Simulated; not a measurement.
# Hg3PI3: from a guess to a relaxed structure, part 3 of 3

Aim: relax a trial structure of Hg3PI3 and see where it ends.

DFT PBE, scalar-relativistic, plane waves, PAW.

**5. Changed: occupations.method cold, occupations.width 0.01**

File input.yaml:

```yaml
crystal:
  lattice:
    - [8.7215275269, 0.0, 0.0]
    - [0.0, 8.7215275269, 0.0]
    - [0.0, 0.0, 8.7215275269]
  atoms:
    - { symbol: Hg, position: [0.0, 0.5, 0.75] }
    - { symbol: Hg, position: [0.5, 0.25, 0.0] }
    - { symbol: Hg, position: [0.75, 0.0, 0.5] }
    - { symbol: Hg, position: [0.0, 0.5, 0.25] }
    - { symbol: Hg, position: [0.5, 0.75, 0.0] }
    - { symbol: Hg, position: [0.25, 0.0, 0.5] }
    - { symbol: P, position: [0.5, 0.5, 0.5] }
    - { symbol: P, position: [0.0, 0.0, 0.0] }
    - { symbol: I, position: [0.5, 0.0, 0.75] }
    - { symbol: I, position: [0.0, 0.25, 0.5] }
    - { symbol: I, position: [0.75, 0.5, 0.0] }
    - { symbol: I, position: [0.5, 0.0, 0.25] }
    - { symbol: I, position: [0.0, 0.75, 0.5] }
    - { symbol: I, position: [0.25, 0.5, 0.0] }
basis:
  ecutwfc: 420
kpoints:
  mp_grid: { grid: [6, 6, 6] }
hamiltonian:
  xc: pbe
scf:
  occupations: { method: cold, width: 0.01 }
output:
  forces: true
  eigenvalues: true
  stress: true
```

The run is started by

```bash
> dft run input.yaml --threads 1 --pin off --max-ram 2560MiB --backend cpu --events-out ev --progress --plain --runs-dir out
```

Standard output, cut to the lines that bear on the results:

```text
Warning: RAYON_NUM_THREADS=1 ignored (pool sized by the plan → 1); use --threads N
[...]
Pseudopotentials: kind: paw
Pseudopotential: Hg, paw, valence charge 20, recommended cutoff 420 eV (normal), Hg.paw
Pseudopotential: P, paw, valence charge 5, recommended cutoff 420 eV (normal), P.paw
Pseudopotential: I, paw, valence charge 17, recommended cutoff 420 eV (normal), I.paw
Functional definition: PBE
[...]
Crystal: 14 atoms, lattice volume = 663.403 Å³
[...]
  atom   5  Hg     0.00000000     0.00000000     0.00000000
  atom   6  Hg    -0.00000000    -0.00000000     0.00000000
  atom   7  P      0.00000000     0.00000000     0.00000000
  atom   8  P      0.00000000     0.00000000    -0.00000000
[...]
--- Stress (GPa, compression-positive) ---
       -0.040857       0.000000      -0.000000
        0.000000      -0.040857       0.000000
       -0.000000       0.000000      -0.040857
  P = ⅓ Tr σ = -0.0409 GPa (-0.409 kbar)
--- Band table (eV; the first three rows and the last of 20) ---
[...]
```

It took 3.5 min on 1 thread of Arm Neoverse N1, shared host; peak memory 1.6 GiB.

```tsv
run	ending	energy change	pressure (GPa)	gap (eV)	force (eV/Å)	cycles	time
step 4	converged	0	0.0	0.00	0.00	-	12 min
variant	converged	+1.1 meV/atom (σ→0)	0.0	0.00	0.00	9	3.5 min
```

Changing the smearing moves the energy by +1.1 meV/atom (σ→0 values).

**6. What came out**

The summary covers parts 1 to 3. Changes of volume or cell count from the first structure of part 1.

```
                              quantity                                                                      value
symmetry at the end (tolerance 0.05 Å)                                                space group Pm-3n (No. 223)
                     conventional cell  a = 8.722 Å, b = 8.722 Å, c = 8.722 Å, α = 90.00°, β = 90.00°, γ = 90.00°
                                volume                                                              47.39 Å³/atom
     energy over the elements, black P                                                              +0.69 eV/atom
                       gap on the mesh                                                               none (metal)
```

The space group Pm-3n (No. 223) is kept, and the volume per atom grows by 64.0 % from the first guess. With a positive formation energy it can't be a ground state. No finished test with a distortion of lower symmetry is shown, so the end may be a saddle point. Spin-orbit coupling is left out for Hg, I.
